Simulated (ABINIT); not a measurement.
Runs of ABINIT 10.8.3 (patched build) on MnS. Symmetry: Fm-3m, No. 225, cubic system. The conventional cell has a = 5.209 Å, b = 5.209 Å, c = 5.209 Å, α = 90.00°, β = 90.00°, γ = 90.00°. Around Mn (site symmetry m-3m) lie 6 S at 2.60 Å. S (site symmetry m-3m) has 6 Mn at 2.60 Å as nearest neighbours. 

```csv
task,level,potentials or basis,U,cell,k mesh,cutoff (eV),bands in the sums,broadening (eV),scissor shift (eV),tensor components,cell freedom (optcell),gap on the mesh (eV),pressure (GPa),moment (μB),relaxed volume (Å³/atom)
optical spectrum,LDA,PseudoDojo NC SR LDA v0.4.1 standard,-,as given,"6 × 6 × 6, with 4 shifts",1252,22,0.05,0,[11],-,-,-11.9,4.54,-
relaxation of cell and atoms,LDA,PseudoDojo NC SR LDA v0.4.1 standard,-,relaxed,7 × 7 × 7,1306,-,-,-,-,2,none,0.0,(c),13.63
optical spectrum,PBE,PseudoDojo NC SR PBE v0.4.1 standard,-,as given,"6 × 6 × 6, with 4 shifts",1252,16,0.1,0,[11],-,-,-1.7,(b),-
phonons,PBE,PseudoDojo NC SR PBE v0.4.1 standard,-,as given,"4 × 4 × 4, with 4 shifts",1252,-,-,-,-,-,-,-2.7,4.71,-
relaxation of cell and atoms,PBEsol+U,"unnamed-code PAW PBE default generated set, frozen core","Mn d U = 7 eV, J = 0.7 eV",relaxed,7 × 7 × 7,419,-,-,-,-,2,1.50,0.0,5.00,(a)
```

Alike in all rows: spin collinear, ferromagnetic start; smearing fermi-dirac 0.05 eV.

Q: Fill in the values left out.

A: (a) 17.92; (b) 4.80; (c) 3.42.

Caveats: a cell with one magnetic atom can't hold antiferromagnetic order, which such compounds often take; the intraband (Drude) term is left out (some runs); spectra need much finer meshes, so this one isn't converged (some runs); the volume moved by over 15 % (some runs); the volume moved by -23 % from the deposited cell, more than functionals usually miss (some runs); semilocal functionals often make such compounds metallic where correlation or magnetic order opens a gap, which also shifts bond lengths (some runs); the mesh is coarse for a metal's response (some runs).

A k mesh can miss the band edges.

A gap of «none» marks a metal or a gap under the smearing width.

Not every run made on this cell is shown here.

Run times: 5 timed runs behind this took 2.3 to 9 min of wall time each (median 4.1 min), on 1 to 4 threads or MPI ranks of various Arm Neoverse and Intel Xeon processors. For example: PBE phonon run, 2.3 min on 4 MPI ranks; LDA cell relaxation (2 atoms), 3.9 min on 4 MPI ranks; PBEsol+U cell relaxation (2 atoms), 9 min on one thread. Launch command of the longest: `abinit run.abi > log 2>&1`. The times give a sense of scale, and aren't a controlled comparison. The hosts were shared with other jobs, which can slow a run.
